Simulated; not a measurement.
# P2W: substituted relatives

The structure type of P2W is kept and its elements are changed: P → Bi. Wanted are volume, gap and formation energy of each.

Computed with an electronic-structure code (DFT PBEsol, scalar-relativistic, plane waves, PAW, unless a step's input says otherwise).

2 further runs of the same task are left out: 2 set aside as unsound or not needed. Runs told in other sessions of the task aren't counted.

## Step 1: The starting structure

It takes space group Cmc2_1 (No. 36, orthorhombic). The conventional cell has a = 3.150 Å, b = 11.133 Å, c = 4.954 Å, α = 90.00°, β = 90.00°, γ = 90.00°. Around P (site symmetry m) lie 1 P at 2.16 Å and 4 W at 2.47 to 2.48 Å. P (site symmetry m) is surrounded by 1 P at 2.16 Å and 3 W at 2.48 Å. W (site symmetry m) is surrounded by 7 P at 2.47 to 2.48 Å.

Coordinates:

```cif
data_structure
_symmetry_space_group_name_H-M 'Cmc2_1'
_symmetry_Int_Tables_number 36
_cell_length_a 3.1496
_cell_length_b 11.1328
_cell_length_c 4.9541
_cell_angle_alpha 90.000
_cell_angle_beta 90.000
_cell_angle_gamma 90.000
_cell_volume 173.71
loop_
_atom_site_label
_atom_site_type_symbol
_atom_site_symmetry_multiplicity
_atom_site_Wyckoff_symbol
_atom_site_fract_x
_atom_site_fract_y
_atom_site_fract_z
_atom_site_occupancy
P1 P 4 a 0.50000 0.92990 0.38276 1
P2 P 4 a 0.50000 0.79699 0.70060 1
W1 W 4 a 0.50000 0.59312 0.49965 1
```

This cell was relaxed beforehand with the same method: volume 14.48 Å³/atom, gap on the mesh none (metal).

## Step 2: The substitution P → Bi

Bi2W starts from the relaxed positions of P2W, with all lengths scaled by 1.143, a guess from tabulated radii.

## Step 3: Quick check of gap, pressure and forces (Bi2W)

input.yaml reads:

```yaml
crystal:
  lattice:
    - [1.7999602084, -6.3623250239, 0.0]
    - [1.7999602084, 6.3623250239, 0.0]
    - [0.0, 0.0, 5.6624728062]
  atoms:
    - { symbol: Bi, position: [0.5700998191, 0.4299001809, 0.382757201] }
    - { symbol: Bi, position: [0.4299001809, 0.5700998191, 0.882757201] }
    - { symbol: Bi, position: [0.7030101609, 0.2969898391, 0.7005971521] }
    - { symbol: Bi, position: [0.2969898391, 0.7030101609, 0.2005971521] }
    - { symbol: W, position: [0.9068796151, 0.0931203849, 0.4996456469] }
    - { symbol: W, position: [0.0931203849, 0.9068796151, -0.0003543531] }
basis:
  ecutwfc: 420
kpoints:
  mp_grid: { grid: [6, 6, 4] }
hamiltonian:
  xc: pbesol
scf:
  occupations: { method: gaussian, width: 0.1 }
output:
  forces: true
  stress: true
  eigenvalues: true
```

Started as:

```bash
> dft run input.yaml --threads 1 --pin off --max-ram 2560MiB --backend cpu --events-out ev --progress --plain --runs-dir out
```

The program printed, shortened:

```text
[...]
SCF converged after 7 iterations
Free energy (F): -69473.930964 eV
[...]
E sigma→0 (E₀):  -69473.925595 eV
Entropy (-TS):   -0.010739 eV (-1.790 meV/atom)
Fermi energy:    17.450285 eV
[...]
--- Forces (eV/Å), atoms counted from 1 ---
  atom   1  Bi     0.00000000     3.96677876    -4.51508632
  atom   2  Bi     0.00000000    -3.96677876    -4.51508632
  atom   3  Bi     0.00000000    -4.37416911     4.66653243
  atom   4  Bi     0.00000000     4.37416911     4.66653243
  atom   5  W      0.00000000    -0.09773323    -0.15144699
  atom   6  W      0.00000000     0.09773323    -0.15144699
[...]
--- Stress (GPa, compression-positive) ---
        3.279870       0.000000       0.000000
        0.000000      24.975573       0.000000
        0.000000       0.000000      28.221209
  P = ⅓ Tr σ = 18.8256 GPa (188.256 kbar)
--- Band table (eV; the first three rows and the last of 39) ---
[...]
```

Run time: 21 s. Hardware: 1 thread of Arm Neoverse V1, shared host; peak memory 0.48 GiB.

Read-out: pressure 18.8 GPa, largest force 6.40 eV/Å, gap on this mesh none (metal). With stress or forces this large, a rough relaxation on a coarse mesh goes ahead of the careful one.

## Step 4: A loose first relaxation (Bi2W)

input.yaml: that of step 3 with these lines changed.

```diff
@@ -24 +24,6 @@
   eigenvalues: true
+relax:
+  adjacent_minimum: "off"
+  f_tol: 0.05
+  max_steps: 60
+  cell: { stress_tol: 0.5 }
```

Started as:

```bash
> dft run input.yaml --threads 1 --pin off --max-ram 2560MiB --backend cpu --events-out ev --progress --plain --runs-dir out
```

The program printed:

```text
Warning: RAYON_NUM_THREADS=1 ignored (pool sized by the plan → 1); use --threads N
Engine: dft, aarch64-unknown-linux-gnu
Pseudopotentials: kind: paw
Pseudopotential: Bi, paw, valence charge 15, recommended cutoff 420 eV (normal), Bi.paw
Pseudopotential: W, paw, valence charge 14, recommended cutoff 420 eV (normal), W.paw
Functional definition: PBEsol
  exchange = pbesol_x
  correlation = pbesol_c
Crystal: 6 atoms, lattice volume = 129.693 Å³
Basis set: ecut = 420 eV, 2517 PW (Γ), exchange–correlation on 90×90×80 points (8 copies of the dense FFT grid, shifted against one another)
Bands: 53, of which v1, the nominal top of the filled ones, is band 44 counted from 1 (43 counted from 0)
Symmetry: 4 space group operations
Space group: Cmc21 (ITA 36), of the structure as read, at distance tolerance 5.1e-5 Å
k-points: 39 of 144 (time reversal used)
Non-local potential: Bi, projectors of the file, l = 0: 2, l = 1: 2, l = 2: 2, l = 3: 2
Non-local potential: W, projectors of the file, l = 0: 3, l = 1: 2, l = 2: 2, l = 3: 1
PAW form: soft (Blöchl's): semilocal exchange-correlation on the pseudo side does not see the compensation charge
PAW frozen core: Bi, regenerated for the run's functional, and the local potential with it (the file was generated under x = pbe(κ = 0.804, μ = 0.2195149727645171), c = pbe(β = 0.06672455060314922))
PAW frozen core: W, regenerated for the run's functional, and the local potential with it (the file was generated under x = pbe(κ = 0.804, μ = 0.2195149727645171), c = pbe(β = 0.06672455060314922))
PAW one-centre angular grid: Bi, 590 points (default); XC on 64 Gauss nodes
PAW one-centre angular grid: W, 590 points (default); XC on 64 Gauss nodes
Initial density: superposition of atomic densities (neutral atoms: chi_scale 0, normalization atom), corrected by the library's trained network
Initial wavefunctions: pseudopotential atomic-orbital guess
Functional: x = pbesol(κ = 0.804, μ = 0.12345679012345678), c = pbesol(β = 0.046)
SCF iter   1: F=—  HF=-69473.934100 eV  |F-HF|=—  |Δ(HF+E_count)|=         —  Δρ=5.24e-3  dr2=2.81e-2  ethr=1.77e-3  ⟨swp⟩=6.7  Hψ=8639  notcnv=0
preconditioner: auto → Kerker (q_TF=auto, 2.558 Å⁻¹)  [metal: Δε(μ)=0.032 eV  Ē_g=17.555 eV  σ=0.100 eV  W_gap=0.18  n_scr=44 (ndim 8)  ℏωp=27.7 eV  f_vac=0.000  D(μ)=1.98/eV (n_scr^D=8)]
SCF iter   2: F=—  HF=-69473.932622 eV  |F-HF|=—  |Δ(HF+E_count)|=   1.48e-3  Δρ=2.93e-3  dr2=1.03e-2  ethr=3.19e-5  ⟨swp⟩=2.1  Hψ=3047  notcnv=0
SCF iter   3: F=—  HF=-69473.931153 eV  |F-HF|=—  |Δ(HF+E_count)|=   1.47e-3  Δρ=4.59e-4  dr2=6.00e-4  ethr=1.17e-5  ⟨swp⟩=2.0  Hψ=2472  notcnv=0
SCF iter   4: F=—  HF=-69473.931009 eV  |F-HF|=—  |Δ(HF+E_count)|=   1.44e-4  Δρ=1.48e-4  dr2=4.49e-5  ethr=6.82e-7  ⟨swp⟩=2.0  Hψ=2504  notcnv=0
SCF iter   5: F=—  HF=-69473.930965 eV  |F-HF|=—  |Δ(HF+E_count)|=   4.37e-5  Δρ=4.03e-5  dr2=3.33e-6  ethr=5.10e-8  ⟨swp⟩=2.0  Hψ=2581  notcnv=0
SCF iter   6: F=—  HF=-69473.930964 eV  |F-HF|=—  |Δ(HF+E_count)|=   6.43e-7  Δρ=1.13e-5  dr2=2.70e-7  ethr=3.78e-9  ⟨swp⟩=2.3  Hψ=2963  notcnv=0
SCF iter   7: F=-69473.930964 eV  HF=-69473.930964 eV  |F-HF|=6.68e-9  |Δ(HF+E_count)|=   4.39e-8  Δρ=2.80e-6  dr2=1.64e-8  ethr=1.14e-10  ⟨swp⟩=10.0  Hψ=9008  notcnv=0
SCF 1 converged in 7 iterations: F = -69473.930964 eV  dr2 = 1.64e-8
relax step   1: F+E_penalty+E_count = -69473.93096430 eV  Δ(F+E_penalty+E_count) = +0.000e0 eV  max|allowed force component| = 4.667e0 eV/Å  Δτ_max = 0.0000 Å  P = +18.826 GPa  Ω = 129.693 Å³  (7 SCF iters, dr2 threshold 1.00e-7 eV, accepted)
Crystal: 6 atoms, lattice volume = 138.423 Å³
Basis set: ecut = 420 eV, 2689 PW (Γ), exchange–correlation on 90×90×80 points (8 copies of the dense FFT grid, shifted against one another)
Initial density: handed on by an earlier stage of this run
Initial wavefunctions: those handed on with the density
iter 1 solved again at ethr=8.67e-5 eV; its pass at ethr=3.10e-3 eV (dr2=7.63e-2 eV) is discarded
SCF iter   1: F=—  HF=-69476.498382 eV  |F-HF|=—  |Δ(HF+E_count)|=         —  Δρ=8.80e-3  dr2=7.39e-2  ethr=8.67e-5  ⟨swp⟩=1.3  Hψ=11812  notcnv=0
preconditioner: auto → Kerker (q_TF=auto, 2.530 Å⁻¹)  [metal: Δε(μ)=0.019 eV  Ē_g=17.116 eV  σ=0.100 eV  W_gap=0.11  n_scr=44 (ndim 8)  ℏωp=26.8 eV  f_vac=0.000  D(μ)=2.36/eV (n_scr^D=8)]
SCF iter   2: F=—  HF=-69476.487977 eV  |F-HF|=—  |Δ(HF+E_count)|=   1.04e-2  Δρ=5.03e-3  dr2=2.60e-2  ethr=8.39e-5  ⟨swp⟩=1.0  Hψ=2067  notcnv=0
SCF iter   3: F=—  HF=-69476.484091 eV  |F-HF|=—  |Δ(HF+E_count)|=   3.89e-3  Δρ=6.94e-4  dr2=8.27e-4  ethr=2.96e-5  ⟨swp⟩=2.6  Hψ=3526  notcnv=0
SCF iter   4: F=—  HF=-69476.484069 eV  |F-HF|=—  |Δ(HF+E_count)|=   2.13e-5  Δρ=1.99e-4  dr2=7.76e-5  ethr=9.40e-7  ⟨swp⟩=2.3  Hψ=2771  notcnv=0
SCF iter   5: F=—  HF=-69476.484038 eV  |F-HF|=—  |Δ(HF+E_count)|=   3.18e-5  Δρ=5.54e-5  dr2=7.61e-6  ethr=8.82e-8  ⟨swp⟩=2.8  Hψ=3654  notcnv=0
SCF iter   6: F=—  HF=-69476.484037 eV  |F-HF|=—  |Δ(HF+E_count)|=   6.84e-7  Δρ=1.44e-5  dr2=6.76e-7  ethr=8.65e-9  ⟨swp⟩=2.2  Hψ=2522  notcnv=0
SCF iter   7: F=-69476.484037 eV  HF=-69476.484037 eV  |F-HF|=4.89e-8  |Δ(HF+E_count)|=   1.33e-7  Δρ=4.27e-6  dr2=6.81e-8  ethr=6.82e-10  ⟨swp⟩=6.4  Hψ=7799  notcnv=0
SCF 2 converged in 7 iterations: F = -69476.484037 eV  dr2 = 6.81e-8
relax step   2: F+E_penalty+E_count = -69476.48403676 eV  Δ(F+E_penalty+E_count) = -2.553e0 eV  max|allowed force component| = 5.578e-1 eV/Å  Δτ_max = 0.1954 Å  P = +4.381 GPa  Ω = 138.423 Å³  energy of the carried Pulay correction = -2.664e-3 eV  (7 SCF iters, dr2 threshold 6.00e-7 eV, accepted)
Crystal: 6 atoms, lattice volume = 143.393 Å³
Basis set: ecut = 420 eV, 2803 PW (Γ), exchange–correlation on 90×90×80 points (8 copies of the dense FFT grid, shifted against one another)
iter 1 solved again at ethr=3.58e-5 eV; its pass at ethr=3.10e-3 eV (dr2=3.15e-2 eV) is discarded
SCF iter   1: F=—  HF=-69476.720880 eV  |F-HF|=—  |Δ(HF+E_count)|=         —  Δρ=6.15e-3  dr2=3.17e-2  ethr=3.58e-5  ⟨swp⟩=1.0  Hψ=11342  notcnv=0
preconditioner: auto → Kerker (q_TF=auto, 2.515 Å⁻¹)  [metal: Δε(μ)=0.015 eV  Ē_g=16.955 eV  σ=0.100 eV  W_gap=0.09  n_scr=44 (ndim 8)  ℏωp=26.3 eV  f_vac=0.000  D(μ)=3.86/eV (n_scr^D=28)]
SCF iter   2: F=—  HF=-69476.716534 eV  |F-HF|=—  |Δ(HF+E_count)|=   4.35e-3  Δρ=3.54e-3  dr2=1.23e-2  ethr=3.58e-5  ⟨swp⟩=1.0  Hψ=2067  notcnv=0
SCF iter   3: F=—  HF=-69476.714166 eV  |F-HF|=—  |Δ(HF+E_count)|=   2.37e-3  Δρ=4.19e-4  dr2=5.74e-4  ethr=1.40e-5  ⟨swp⟩=2.5  Hψ=3322  notcnv=0
SCF iter   4: F=—  HF=-69476.714019 eV  |F-HF|=—  |Δ(HF+E_count)|=   1.47e-4  Δρ=1.12e-4  dr2=4.67e-5  ethr=6.53e-7  ⟨swp⟩=2.0  Hψ=2516  notcnv=0
SCF iter   5: F=—  HF=-69476.714012 eV  |F-HF|=—  |Δ(HF+E_count)|=   7.80e-6  Δρ=2.97e-5  dr2=2.51e-6  ethr=5.31e-8  ⟨swp⟩=2.0  Hψ=2533  notcnv=0
SCF iter   6: F=-69476.714011 eV  HF=-69476.714011 eV  |F-HF|=6.24e-8  |Δ(HF+E_count)|=   3.11e-7  Δρ=8.13e-6  dr2=1.44e-7  ethr=6.82e-10  ⟨swp⟩=7.2  Hψ=9168  notcnv=0
SCF 3 converged in 6 iterations: F = -69476.714011 eV  dr2 = 1.44e-7
relax step   3: F+E_penalty+E_count = -69476.71401114 eV  Δ(F+E_penalty+E_count) = -2.300e-1 eV  max|allowed force component| = 3.135e-1 eV/Å  Δτ_max = 0.0780 Å  P = +0.011 GPa  Ω = 143.393 Å³  energy of the carried Pulay correction = -4.105e-3 eV  (6 SCF iters, dr2 threshold 6.00e-7 eV, accepted)
[... 11 lines left out ...]
relax step   4: F+E_penalty+E_count = -69476.77987445 eV  Δ(F+E_penalty+E_count) = -6.586e-2 eV  max|allowed force component| = 1.553e-1 eV/Å  Δτ_max = 0.0516 Å  P = -0.067 GPa  Ω = 143.638 Å³  energy of the carried Pulay correction = -4.175e-3 eV  (6 SCF iters, dr2 threshold 6.00e-7 eV, accepted)
[... 10 lines left out ...]
relax step   5: F+E_penalty+E_count = -69476.73546186 eV  Δ(F+E_penalty+E_count) = +4.441e-2 eV  max|allowed force component| = 3.721e-1 eV/Å  Δτ_max = 0.1084 Å  P = +0.336 GPa  Ω = 143.697 Å³  energy of the carried Pulay correction = -4.191e-3 eV  (6 SCF iters, dr2 threshold 6.00e-7 eV, rejected (line search))
[... 14 lines left out ...]
relax step   6: F+E_penalty+E_count = -69476.80123392 eV  Δ(F+E_penalty+E_count) = -2.136e-2 eV  max|allowed force component| = 7.617e-2 eV/Å  Δτ_max = 0.0278 Å  P = -0.029 GPa  Ω = 143.633 Å³  energy of the carried Pulay correction = -4.173e-3 eV  (8 SCF iters, accepted)
[... 12 lines left out ...]
relax step   7: F+E_penalty+E_count = -69476.79943146 eV  Δ(F+E_penalty+E_count) = +1.802e-3 eV  max|allowed force component| = 7.210e-2 eV/Å  Δτ_max = 0.0254 Å  P = +0.036 GPa  Ω = 143.828 Å³  energy of the carried Pulay correction = -4.228e-3 eV  (6 SCF iters, dr2 threshold 3.63e-7 eV, rejected (line search))
[... 12 lines left out ...]
relax step   8: F+E_penalty+E_count = -69476.80315736 eV  Δ(F+E_penalty+E_count) = -1.923e-3 eV  max|allowed force component| = 7.900e-3 eV/Å  Δτ_max = 0.0118 Å  P = +0.012 GPa  Ω = 143.667 Å³  energy of the carried Pulay correction = -4.183e-3 eV  (7 SCF iters, accepted)
Basis set: ecut = 420 eV, 2807 PW (Γ), exchange–correlation on 96×96×90 points (8 copies of the dense FFT grid, shifted against one another)
Initial wavefunctions: pseudopotential atomic-orbital guess (no wavefunctions were taken with the density)
iter 1 solved again at ethr=1.35e-7 eV; its pass at ethr=3.10e-3 eV (dr2=1.19e-4 eV) is discarded
SCF iter   1: F=—  HF=-69476.808790 eV  |F-HF|=—  |Δ(HF+E_count)|=         —  Δρ=1.20e-3  dr2=5.07e-5  ethr=1.35e-7  ⟨swp⟩=3.6  Hψ=13606  notcnv=0
preconditioner: auto → Kerker (q_TF=auto, 2.514 Å⁻¹)  [metal: Δε(μ)=0.010 eV  Ē_g=16.945 eV  σ=0.100 eV  W_gap=0.06  n_scr=36 (ndim 8)  ℏωp=26.3 eV  f_vac=0.000  D(μ)=2.81/eV (n_scr^D=10)]
SCF iter   2: F=—  HF=-69476.810597 eV  |F-HF|=—  |Δ(HF+E_count)|=   1.81e-3  Δρ=6.11e-4  dr2=1.32e-5  ethr=5.76e-8  ⟨swp⟩=1.0  Hψ=2068  notcnv=0
SCF iter   3: F=—  HF=-69476.811207 eV  |F-HF|=—  |Δ(HF+E_count)|=   6.10e-4  Δρ=5.76e-6  dr2=1.58e-8  ethr=1.50e-8  ⟨swp⟩=1.0  Hψ=2067  notcnv=0
SCF iter   4: F=—  HF=-69476.811202 eV  |F-HF|=—  |Δ(HF+E_count)|=   4.98e-6  Δρ=1.74e-6  dr2=2.66e-9  ethr=1.80e-11  ⟨swp⟩=2.4  Hψ=3737  notcnv=0
iter 5 did not close the SCF: its close was put off for the readings that it lacked (scf_convergence_deferred on its scf_iter line)
SCF iter   5: F=-69476.811202 eV  HF=-69476.811202 eV  |F-HF|=5.82e-11  |Δ(HF+E_count)|=   1.25e-9  Δρ=2.80e-7  dr2=1.63e-10  ethr=3.02e-12  ⟨swp⟩=2.0  Hψ=2498  notcnv=0
SCF iter   6: F=-69476.811202 eV  HF=-69476.811202 eV  |F-HF|=0.00e0  |Δ(HF+E_count)|=  2.91e-11  Δρ=7.52e-8  dr2=1.58e-11  ethr=1.00e-12  ⟨swp⟩=2.5  Hψ=5614  notcnv=0
SCF 9 converged in 6 iterations: F = -69476.811202 eV  dr2 = 1.58e-11
relax step   9: F+E_penalty+E_count = -69476.81120201 eV  Δ(F+E_penalty+E_count) = -8.045e-3 eV  max|allowed force component| = 8.163e-3 eV/Å  Δτ_max = 0.0000 Å  P = +0.095 GPa  Ω = 143.667 Å³  stress off target by 2.92e-1 GPa  SCF on the basis re-selected at this cell (its energy is not comparable with the rows above)  (6 SCF iters)
basis re-selected at this cell: Δ(F+E_penalty+E_count) = -8.045e-3 eV, ΔP = +0.082 GPa vs the last step (what re-selecting the basis moved, of the pressure what is left beyond the Pulay correction that the steps carried, after the strain that the cell walked since its last selection, with what the two solves' SCF thresholds leave and, on support functions, any second-order correction that the steps lacked; it is no measure of the basis error at this ecutwfc). The dense FFT grid was sized anew with the basis: this SCF ran on 48×48×45 points, the steps before it on 45×45×40, so part of this shift can come from that change (see relax.cell in the input reference). This SCF's stress stands 2.92e-1 GPa from its target on what of the cell is left free (relax.cell.stress_tol is 5.00e-1 GPa) and its largest allowed force component is 8.16e-3 eV/Å (relax.f_tol is 5.00e-2 eV/Å): within both
SCF converged after 6 iterations
Free energy (F): -69476.811202 eV
Harris-Foulkes:  -69476.811202 eV  (|F-HF|=0.00e0)
Internal energy: -69476.797153 eV  (E = F + TS)
E sigma→0 (E₀):  -69476.804177 eV
Entropy (-TS):   -0.014049 eV (-2.342 meV/atom)
Fermi energy:    15.168345 eV
--- Per-component energies (eV) ---
  E_band       = -480.007179
  E_kinetic    = 2119.827025
  E_local      = -6968.040728  (includes V_loc(G=0)·N_el)
  E_nonlocal   = 2259.716166
  E_hartree    = 2286.047466
  E_xc         = -1128.745754
  E_vxc        = -1051.327945  (∫ρ·V_xc dr)
  E_paw        = -58917.657428  (= ΣΔE_a)
  E_vpaw       = -1412.274403  (= ΣTr[D̂ρ^β])
  E_aug_tail   = -0.002016  (compensation charges beyond the density's cutoff)
  E_ewald      = -9128.744477
  E_core_change = 0.802593  (= ΣΔE_core)
  E_smearing   = -0.014049  (= −TS)
  E_closure    = 0.000000  (closes the sum)
  Σ components = -69476.811202   (vs F -69476.811202, Δ=0.00e0)
--- Forces (eV/Å), atoms counted from 1 ---
  atom   1  Bi     0.00000000     0.00075834     0.00167135
  atom   2  Bi     0.00000000    -0.00075834     0.00167135
  atom   3  Bi     0.00000000     0.00816293    -0.00150133
  atom   4  Bi    -0.00000000    -0.00816293    -0.00150133
  atom   5  W      0.00000000     0.00691878    -0.00017033
  atom   6  W      0.00000000    -0.00691878    -0.00017033
  max |Σ_I F_I| component: 6.26e-7 eV/Å
--- Stress (GPa, compression-positive) ---
       -0.026126       0.000000       0.000000
        0.000000       0.017263       0.000000
        0.000000       0.000000       0.292443
  P = ⅓ Tr σ = 0.0945 GPa (0.945 kbar)
--- Band table (eV; the first three rows and the last of 39) ---
  k-point 0: bands = ["-58.7004", "-58.7002", "-22.9973", "-22.9972", "-22.9765", "-22.9750", "-22.9104", "-22.9097", "-7.7461", "-7.7418", "-7.6295", "-7.6168", "-7.6005", "-7.5902", "-7.5829", "-7.5671", "-7.5639", "-7.5375", "-7.5296", "-7.5168", "-7.4873", "-7.4630", "-7.4618", "-7.4570", "-7.4451", "-7.4387", "-7.4249", "-7.4059", "1.3953", "3.7093", "4.0154", "4.1012", "8.5867", "9.7330", "10.9409", "11.8156", "12.1434", "13.0301", "13.9208", "14.1659", "14.5216", "14.6423", "14.7046", "14.9898", "15.2152", "15.6233", "16.8495", "18.4586", "18.6091", "18.6674", "18.8848", "19.4392", "20.9530"]
  k-point 1: bands = ["-58.7004", "-58.7003", "-22.9973", "-22.9972", "-22.9763", "-22.9752", "-22.9104", "-22.9099", "-7.7461", "-7.7437", "-7.6285", "-7.6238", "-7.5949", "-7.5818", "-7.5811", "-7.5674", "-7.5658", "-7.5429", "-7.5271", "-7.5207", "-7.4849", "-7.4799", "-7.4643", "-7.4631", "-7.4408", "-7.4273", "-7.4155", "-7.4063", "1.6319", "3.2135", "4.0570", "4.0930", "8.9017", "9.9767", "10.1236", "12.3953", "12.7585", "13.0302", "13.9103", "14.2861", "14.3130", "14.4334", "14.9244", "15.1731", "15.3932", "15.4385", "17.1639", "17.2070", "18.5751", "18.7093", "18.7227", "19.8699", "20.5597"]
  k-point 2: bands = ["-58.7003", "-58.7003", "-22.9972", "-22.9972", "-22.9757", "-22.9757", "-22.9102", "-22.9102", "-7.7459", "-7.7459", "-7.6280", "-7.6280", "-7.5807", "-7.5807", "-7.5785", "-7.5785", "-7.5552", "-7.5552", "-7.5233", "-7.5233", "-7.4877", "-7.4877", "-7.4658", "-7.4658", "-7.4329", "-7.4329", "-7.4046", "-7.4046", "2.3021", "2.3021", "4.1119", "4.1119", "9.1299", "9.1299", "11.8805", "11.8805", "12.9433", "12.9433", "14.0958", "14.0958", "14.1585", "14.1585", "15.1486", "15.1486", "15.5109", "15.5109", "17.3037", "17.3037", "18.7660", "18.7660", "18.8959", "18.8959", "20.4125"]
  k-point 38: bands = ["-58.7003", "-58.7003", "-22.9972", "-22.9972", "-22.9759", "-22.9759", "-22.9100", "-22.9100", "-7.7426", "-7.7426", "-7.6238", "-7.6238", "-7.5956", "-7.5956", "-7.5837", "-7.5837", "-7.5544", "-7.5544", "-7.5227", "-7.5227", "-7.4762", "-7.4762", "-7.4612", "-7.4612", "-7.4351", "-7.4351", "-7.4075", "-7.4075", "2.8118", "2.8118", "3.2790", "3.2790", "10.2721", "10.2721", "11.9835", "11.9835", "12.6240", "12.6240", "13.5404", "13.5404", "14.4352", "14.4352", "14.7445", "14.7445", "15.0609", "15.0609", "16.8680", "16.8680", "18.6878", "18.6878", "18.8553", "18.8553", "20.7595"]
--- Relaxed structure (8 steps of the walk, 6 accepted, 1 SCFs on fresh bases) ---
  F+E_penalty+E_count = -69476.81120201 eV   max|allowed force component| = 8.163e-3 eV/Å   (the final SCF, on the basis selected at the relaxed cell)
  cell:  # Å, volume = 143.6668 Å³
    - [1.6891263785442188, -6.713652426567096, 0.0]
    - [1.6891263785442188, 6.713652426567096, 0.0]
    - [0.0, 0.0, 6.334400777428837]
  atoms:
    - { symbol: Bi, position: [0.5564347259563105, 0.44356527404368956, 0.3578495137559355] }
    - { symbol: Bi, position: [0.44356527404368956, 0.5564347259563105, 0.8578495137559355] }
    - { symbol: Bi, position: [0.7105968791822751, 0.2894031208177249, 0.7216791443176898] }
    - { symbol: Bi, position: [0.2894031208177249, 0.7105968791822751, 0.2216791443176898] }
    - { symbol: W, position: [0.8944179992113465, 0.10558200078865376, 0.5034713419263745] }
    - { symbol: W, position: [0.10558200078865376, 0.8944179992113465, 0.0034713419263745714] }
```

It took 4 min on 1 thread of Arm Neoverse V1, shared host; peak memory 0.53 GiB.

Relaxation path:

```
step  energy from step 1 (eV/cell)  largest force component (eV/Å)  pressure (GPa)  volume (Å³)
   1                        0.0000                          4.6665           18.83       129.69
   2                       -2.5531                          0.5578            4.38       138.42
   3                       -2.7830                          0.3135            0.01       143.39
   4                       -2.8489                          0.1553           -0.07       143.64
   5                       -2.8045                          0.3721            0.34       143.70
   6                       -2.8703                          0.0762           -0.03       143.63
   7                       -2.8685                          0.0721            0.04       143.83
   8                       -2.8722                          0.0079            0.01       143.67
   9                       -2.8802                          0.0082            0.09       143.67
```

Step 1 is the start. Step 9 repeats the geometry before it on a plane-wave basis chosen anew for that cell, so its energy need not be comparable with the rows above. Steps 5, 7 were tried and not accepted.

Lengths and angles in the start's conventional setting:

|  | before | after | change |
| --- | --- | --- | --- |
| a (Å) | 3.600 | 3.378 | -6.2 % |
| b (Å) | 12.725 | 13.427 | +5.5 % |
| c (Å) | 5.662 | 6.334 | +11.9 % |
| volume (Å³/atom) | 21.62 | 23.94 | +10.8 % |
| shortest distance (Å) | 2.470 | 2.829 | +14.5 % |
| space group (0.01 Å) | Cmc2_1 | Cmc2_1 | same |

Forces and stress were held to the start's 4 operations: a distortion of lower symmetry was not tested.

(Continued in part 2 of 2.)
